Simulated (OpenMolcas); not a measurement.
# Au⁴⁺ among point charges: CASSCF and CASPT2 levels and susceptibility

Aim: the splitting of the states of Au⁴⁺ in the field of 3 point charges, its lowest levels with spin-orbit coupling and its magnetic susceptibility.

Program: OpenMolcas 26.06. Level of theory: state-averaged CASSCF and CASPT2, spin-orbit coupling by RASSI with atomic mean-field integrals. These are calculated values, not measurements, unless marked.

## 1. The system

```
Species                           : Au⁴⁺ (gold, Z = 79, 75 electrons)
Basis                             : ANO-RCC-VDZP [7s6p4d2f], 59 functions
Scalar Hamiltonian                : DKH2, point nucleus
Inactive shells                   : 1s 2s 2p 3s 3p 3d 4s 4p 4d 4f 5s 5p
Active space                      : 7 electrons in 5 orbitals (5d)
Some configurations of this space : 5d⁷
Orbitals                          : optimised for each spin and parity, averaged over all roots
```

Outer shells as boxes (Hund's rule):

5d7
```
5d [↑↓][↑↓][↑ ][↑ ][↑ ]
```

The ion sits among 3 point charges of -1.5 e arranged as a planar triangle (D3h), 2.27 Å from the ion.

Each step is its own input file, run in one work folder so that later steps find the files of earlier ones. Labels, J, g values, rates, χT and fits are worked out afterwards by a script from the matrices that RASSI stores.

## 2. Basis and integrals

a.inp

```
&GATEWAY
Coord
1

Au 0.0 0.0 0.0
Basis=ANO-RCC-VDZP
Group=NoSym
NoMove
AngMom=0.0 0.0 0.0
AMFI
XField
3 Angstrom 0
2.270000 0.000000 0.000000 -1.500000
-1.135000 1.965878 0.000000 -1.500000
-1.135000 -1.965878 0.000000 -1.500000
&SEWARD
```

On the command line:

```sh
OMP_NUM_THREADS=1 MOLCAS_MEM=1689 MOLCAS_PROJECT=a pymolcas a.inp > a.log
```

Standard output:

```text
Basis set label: AU.ANO-RCC...7S6P4D2F.

      Electronic valence basis set:
      ------------------
      Associated Effective Charge  79.000000 au
      Associated Actual Charge     79.000000 au
      Nuclear Model: Point charge

      Shell  nPrim  nBasis  Cartesian Spherical Contaminant
         s      24       7        X
         p      21       6        X
         d      15       4                 X
         f      11       2                 X
                  Relativistic Douglas-Kroll-Hess integrals:
                    - DKH order of Hamiltonian: 2
                    - DKH order of Properties : 0
                  Atomic mean-field integrals
```

## 3. Reference wave functions, quartets, 10 roots

a.inp

```
&RASSCF
FileOrb=start.orb
Symmetry=1
Spin=4
nActEl=7 0 0
Inactive=34
Ras2=5
CIRoot=10 10 1
SDav=10
CIMx=300
Iter=120 100
PrWF=0.3
OrbListing=Nothing
MaxOrb=0
>>> COPY $Project.JobIph JOB001
```

On the command line:

```sh
OMP_NUM_THREADS=1 MOLCAS_MEM=1689 MOLCAS_PROJECT=a pymolcas a.inp > a.log
```

start.orb holds the contracted functions of the basis, ordered by shell, or the orbitals of the step before.

Standard output, cut to the lines that bear on the results:

```text
[...]
      Number of active orbitals                  5
[...]
      Spin quantum number                      1.5
[...]
      Active orbitals                            5
[...]
      Number of CSFs                            10
      Number of root(s) required                10
[...]
      Convergence after  9 iterations
[...]
      Natural orbitals and occupation numbers for root  1
      sym 1:   1.935477   1.935477   1.000000   1.064523   1.064523
      Natural orbitals and occupation numbers for root  2
      sym 1:   1.823213   1.176787   1.000000   1.176787   1.823213
      Natural orbitals and occupation numbers for root  3
      sym 1:   1.176787   1.823213   1.823213   1.176787   1.000000
::    RASSCF root number  1 Total energy: -18994.05709442
::    RASSCF root number  2 Total energy: -18994.05360692
::    RASSCF root number  3 Total energy: -18994.05360691
[...]
::    RASSCF root number  7 Total energy: -18994.03644048
::    RASSCF root number  8 Total energy: -18993.98611455
::    RASSCF root number  9 Total energy: -18993.98611455
::    RASSCF root number 10 Total energy: -18993.94933804
```

## 4. CASSCF: doublets, 40 roots

a.inp

```
&RASSCF
FileOrb=start.orb
Symmetry=1
Spin=2
nActEl=7 0 0
Inactive=34
Ras2=5
CIRoot=40 40 1
SDav=40
CIMx=300
Iter=120 100
PrWF=0.3
OrbListing=Nothing
MaxOrb=0
>>> COPY $Project.JobIph JOB002
```

On the command line:

```sh
OMP_NUM_THREADS=1 MOLCAS_MEM=1689 MOLCAS_PROJECT=a pymolcas a.inp > a.log
```

Standard output, cut to the lines that bear on the results:

```text
[...]
      Number of active orbitals                  5
[...]
      Spin quantum number                      0.5
[...]
      Active orbitals                            5
[...]
      Number of CSFs                            40
      Number of root(s) required                40
[...]
      Convergence after  7 iterations
[...]
      Natural orbitals and occupation numbers for root  1
      sym 1:   1.800174   1.800428   1.199701   1.099851   1.099846
      Natural orbitals and occupation numbers for root  2
      sym 1:   1.800428   1.800174   1.199701   1.099847   1.099850
      Natural orbitals and occupation numbers for root  3
      sym 1:   1.500000   1.500000   1.586452   1.206774   1.206774
::    RASSCF root number  1 Total energy: -18993.98485132
::    RASSCF root number  2 Total energy: -18993.98485132
::    RASSCF root number  3 Total energy: -18993.97921003
[...]
::    RASSCF root number 27 Total energy: -18993.93476368
::    RASSCF root number 28 Total energy: -18993.93476368
::    RASSCF root number 29 Total energy: -18993.89085582
::    RASSCF root number 30 Total energy: -18993.89075880
```

## 5. State interaction with spin-orbit coupling

a.inp

```
&RASSI
NrOfJobIphs=2 10 40
1 2 3 4 5 6 7 8 9 10
1 2 3 4 5 6 7 8 9 10 11 12 13 14 15 16 17 18 19 20 21 22 23 24 25 26 27
28 29 30 31 32 33 34 35 36 37 38 39 40
IphNames
JOB001
JOB002
EJob
SpinOrbit
DIPRint=1.0
SOCoupling=1000.0
Subsets=2
Property=9
'ANGMOM' 1 'ANGMOM' 2 'ANGMOM' 3 'MLTPL  1' 1 'MLTPL  1' 2 'MLTPL  1' 3
'AMFI' 1 'AMFI' 2 'AMFI' 3
SOProperty=3
'ANGMOM' 1 'ANGMOM' 2 'ANGMOM' 3
```

On the command line:

```sh
OMP_NUM_THREADS=1 MOLCAS_MEM=1689 MOLCAS_PROJECT=a pymolcas a.inp > a.log
```

Standard output:

```text
SPIN-FREE ENERGIES:
  (Shifted by EMIN (a.u.) =     -18994.0570944239)

 SF State       Relative EMIN(au)   Rel lowest level(eV)    D:o, cm**(-1)      L_eff

     1             0.0000000000        0.0000000000              0.0000         2.9
     2             0.0034875087        0.0948999451            765.4197         2.9
     3             0.0034875094        0.0948999649            765.4198         2.9
     4             0.0148676862        0.4045703529           3263.0800         3.0
     5             0.0148676893        0.4045704362           3263.0806         3.0
     6             0.0206309793        0.5613975457           4527.9766         3.0
     7             0.0206539432        0.5620224265           4533.0166         3.0
     8             0.0709798733        1.9314607481          15578.2815         1.2
     9             0.0709798752        1.9314607990          15578.2819         1.2
    11             0.0722431037        1.9658349990          15855.5286         4.2
    12             0.0722431037        1.9658349990          15855.5286         4.2
    13             0.0778843982        2.1193424412          17093.6496         4.1
    14             0.0779526599        2.1211999367          17108.6313         4.1
    15             0.0823610558        2.2411585020          18076.1624         5.0
    16             0.0823610558        2.2411585020          18076.1624         5.0
    17             0.0825501033        2.2463027442          18117.6535         4.0
    18             0.0825501051        2.2463027942          18117.6539         4.0
    19             0.0862557575        2.3471387332          18930.9506         3.8
    20             0.0863123971        2.3486799753          18943.3815         3.8
    21             0.0863123976        2.3486799890          18943.3816         3.8
    22             0.0932552325        2.5376041503          20467.1578         1.4
    23             0.0963836327        2.6227322577          21153.7623         2.1
    24             0.0963836332        2.6227322706          21153.7624         2.1
    25             0.1013092194        2.7567643004          22234.8036         4.8
    26             0.1013092194        2.7567643004          22234.8036         4.8
    10             0.1077563886        2.9322007098          23649.7937         1.1
    27             0.1085839355        2.9547194100          23831.4192         2.4
    28             0.1098158944        2.9882427172          24101.8029         4.9
    29             0.1098662485        2.9896129231          24112.8544         4.9
    30             0.1121737939        3.0524044329          24619.3021         4.2
    31             0.1121737956        3.0524044789          24619.3024         4.2
    32             0.1175448145        3.1985573490          25798.1048         4.7
    33             0.1175448162        3.1985573955          25798.1052         4.7
    34             0.1183988061        3.2217956452          25985.5343         4.7
    35             0.1211655183        3.2970817178          26592.7575         3.2
    36             0.1211655183        3.2970817178          26592.7575         3.2
    37             0.1223307455        3.3287891661          26848.4953         1.6
    38             0.1223307464        3.3287891912          26848.4955         1.6
    39             0.1662386041        4.5235828660          36485.1564         3.1
    40             0.1663356225        4.5262228696          36506.4494         3.1
Eigenvalues of complex Hamiltonian:
   -----------------------------------
  (Shifted by EMIN (a.u.) =     -18994.0570944239)

 SO State       Relative EMIN(au)   Rel lowest level(eV)    D:o, cm**(-1)     J-value

     1            -0.0593297946        0.0000000000              0.0000         4.4
     2            -0.0593297946        0.0000000000              0.0000         4.4
     3            -0.0573028001        0.0551573311            444.8739         4.2
     4            -0.0573028001        0.0551573311            444.8739         4.2
     5            -0.0534760403        0.1592887703           1284.7506         3.8
     6            -0.0534760403        0.1592887703           1284.7506         3.8
     7            -0.0491468570        0.2770918497           2234.8965         3.1
     8            -0.0491468570        0.2770918497           2234.8965         3.1
     9            -0.0468031279        0.3408679658           2749.2856         1.7
    10            -0.0468031279        0.3408679658           2749.2856         1.7
    11            -0.0084960322        1.3832571430          11156.7213         1.9
    12            -0.0084960322        1.3832571430          11156.7213         1.9
    13            -0.0044707093        1.4927917615          12040.1775         2.8
    14            -0.0044707093        1.4927917615          12040.1775         2.8
    15             0.0042233041        1.7293679182          13948.2929         2.6
    16             0.0042233041        1.7293679182          13948.2929         2.6
    17             0.0042365503        1.7297283632          13951.2001         3.0
    18             0.0042365503        1.7297283632          13951.2001         3.0
    19             0.0044163058        1.7346197606          13990.6519         2.7
    20             0.0044163058        1.7346197606          13990.6519         2.7
    21             0.0112150720        1.9196236138          15482.8086         1.4
    22             0.0112150720        1.9196236138          15482.8086         1.4
    23             0.0172259201        2.0831871239          16802.0373         2.1
    24             0.0172259201        2.0831871239          16802.0373         2.1
    25             0.0206606387        2.1766505778          17555.8709         1.2
    26             0.0206606387        2.1766505778          17555.8709         1.2
    27             0.0281751506        2.3811308635          19205.1156         1.6
    28             0.0281751506        2.3811308635          19205.1156         1.6
    29             0.0360944838        2.5966268975          20943.2083         1.7
    30             0.0360944838        2.5966268975          20943.2083         1.7
    31             0.0469310737        2.8915055310          23321.5649         1.4
    32             0.0469310737        2.8915055310          23321.5649         1.4
    33             0.0473967174        2.9041763420          23423.7619         1.8
    34             0.0473967174        2.9041763420          23423.7619         1.8
    35             0.0507778512        2.9961816802          24165.8350         3.1
    36             0.0507778512        2.9961816802          24165.8350         3.1
    37             0.0529380067        3.0549625046          24639.9343         2.2
    38             0.0529380067        3.0549625046          24639.9343         2.2
    39             0.0549062755        3.1085218278          25071.9194         3.7
    40             0.0549062755        3.1085218278          25071.9194         3.7
    41             0.0566176446        3.1550905523          25447.5215         2.5
Weights of the five most important spin-orbit-free states for each spin-orbit state.

 SO State  Total energy (au)           Spin-free states, spin, and weights
 -------------------------------------------------------------------------------------------------------
    1        -0.059330       1 1.5  0.4530    2 1.5  0.1866    3 1.5  0.1866   19 0.5  0.0761   21 0.5  0.0311
    2        -0.059330       1 1.5  0.4530    2 1.5  0.1866    3 1.5  0.1866   19 0.5  0.0761   21 0.5  0.0311
    3        -0.057303       3 1.5  0.2462    2 1.5  0.2462    1 1.5  0.2209    4 1.5  0.0625    5 1.5  0.0625
    4        -0.057303       3 1.5  0.2462    2 1.5  0.2462    1 1.5  0.2209    4 1.5  0.0625    5 1.5  0.0625
    5        -0.053476       2 1.5  0.2093    3 1.5  0.2093    5 1.5  0.1850    4 1.5  0.1850   17 0.5  0.0515
    6        -0.053476       2 1.5  0.2093    3 1.5  0.2093    5 1.5  0.1850    4 1.5  0.1850   17 0.5  0.0515
    7        -0.049147       4 1.5  0.2856    5 1.5  0.2856    7 1.5  0.1178    6 1.5  0.1176   14 0.5  0.0662
    8        -0.049147       4 1.5  0.2856    5 1.5  0.2856    7 1.5  0.1178    6 1.5  0.1176   14 0.5  0.0662
    9        -0.046803       6 1.5  0.3919    7 1.5  0.3917   11 0.5  0.0818   12 0.5  0.0818   26 0.5  0.0167
   10        -0.046803       6 1.5  0.3919    7 1.5  0.3917   11 0.5  0.0818   12 0.5  0.0818   26 0.5  0.0167
   11        -0.008496       1 1.5  0.3593   23 0.5  0.1687   24 0.5  0.1687    3 1.5  0.0701    2 1.5  0.0701
   12        -0.008496       1 1.5  0.3593   23 0.5  0.1687   24 0.5  0.1687    3 1.5  0.0701    2 1.5  0.0701
```

These steps: 10 s of run time, 1 thread of Arm Neoverse V2, shared host.

States without spin-orbit coupling:

```csv
state,degeneracy,E (cm-1),free-ion L (%)
4A2,1,0,F (96)
4E,2,765,F (94)
4E,2,3263,F (100)
4A1,1,4528,F (100)
4A2,1,4533,F (100)
4E,2,15578,P (94)
2E,2,15856,G (83)
2A2,1,17094,G (87)
2A1,1,17109,G (87)
2E,2,18076,H (100)
2E,2,18118,G (89)
2A1,1,18931,G (85)
2E,2,18943,G (89)
2A2,1,20467,P (91)
2E,2,21154,P (46)
2E,2,22235,H (83)
4A2,1,23650,P (96)
2A1,1,23831,D (86)
2A1,1,24102,H (87)
2A2,1,24113,H (87)
2E,2,24619,H (58)
2E,2,25798,H (85)
2A2,1,25986,H (87)
2E,2,26593,D (67)
```

With spin-orbit coupling:

| E (cm-1) | Degeneracy | Label | 2S+1 | g |
| --- | --- | --- | --- | --- |
| 0.0 | 2 | E1/2 | 4 | 1.37 6.44 6.44 |
| 444.9 | 2 | E3/2 | 4 | 0.00 0.00 4.07 |
| 1285 | 2 | E1/2 | 4 | 0.01 0.01 6.67 |
| 2235 | 2 | E1/2 | 4 | 0.01 0.01 9.07 |
| 2749 | 2 | E3/2 | 4 | 0.00 0.00 11.53 |
| 11157 | 2 | E3/2 | 4 | 0.00 0.00 4.63 |
| 12040 | 2 | E1/2 | 4 | 2.39 3.38 3.38 |
| 13948 | 2 | E1/2 | 4 | 0.00 0.00 6.29 |
| 13951 | 2 | E3/2 | 4 | 0.00 0.00 3.03 |
| 13991 | 2 | E1/2 | 4 | 0.62 0.62 0.69 |
| 15483 | 2 | E1/2 | 4 | 0.00 0.00 8.48 |
| 16802 | 2 | E1/2 | 4 | 0.31 0.56 0.56 |
| 17556 | 2 | E1/2 | 4 | 0.00 0.00 5.75 |
| 19205 | 2 | E3/2 | 4 | 0.00 0.00 1.89 |
| 20943 | 2 | E1/2 | 4 | 0.99 1.50 1.50 |
| 23322 | 2 | E1/2 | 4 | 0.00 0.00 6.90 |
| 23424 | 2 | E3/2 | 2 | 0.00 0.00 9.60 |
| 24166 | 2 | E1/2 | 2 | 0.05 0.05 7.22 |
| 24640 | 2 | E3/2 | 4 | 0.00 0.00 3.51 |
| 25072 | 2 | E1/2 | 2 | 0.05 0.05 5.05 |
| 25448 | 2 | E1/2 | 4 | 1.63 3.35 3.35 |
| 25833 | 2 | E3/2 | 2 | 0.00 0.00 3.02 |
| 26295 | 2 | E1/2 | 2 | 1.11 4.81 4.81 |
| 27913 | 2 | E1/2 | 2 | 0.00 0.00 12.00 |

The table of states holds 24 of 33 computed; the rest, higher up, is left out. Labels of spin-orbit levels are those of the rotation subgroup (D3 for D3h). Principal g values are given for doublets only; a zero marks a field direction without first-order Zeeman splitting.

Powder χT (cm³ K/mol): 2.67 at 2 K, 2.69 at 5 K, 2.73 at 10 K, 2.81 at 20 K, 3.04 at 50 K, 3.42 at 100 K, 3.76 at 150 K, 4.02 at 200 K, 4.22 at 250 K, 4.36 at 300 K.

Orbitals of the lowest block (energies include the constant potential of the surroundings):

```csv
shell,space,energy (hartree),mean occupation,⟨r²⟩ (bohr²)
1s,inactive,-2976.8207,2.000,0.000362
2s,inactive,-531.9409,2.000,0.00591
2p,inactive,-462.4545,6.000,0.00497
3s,inactive,-128.7444,2.000,0.0385
3p,inactive,-108.1144,6.000,0.0394
3d,inactive,-84.8998,10.000,0.0330
4s,inactive,-29.9744,2.000,0.187
4p,inactive,-23.0523,6.000,0.212
4d,inactive,-14.3375,10.000,0.242
4f,inactive,-4.6777,14.000,0.295
5s,inactive,-5.5384,2.000,0.985
5p,inactive,-3.5683,6.000,1.27
5d,RAS2,,7.000,2.21
```

[end of part 1 of 2]
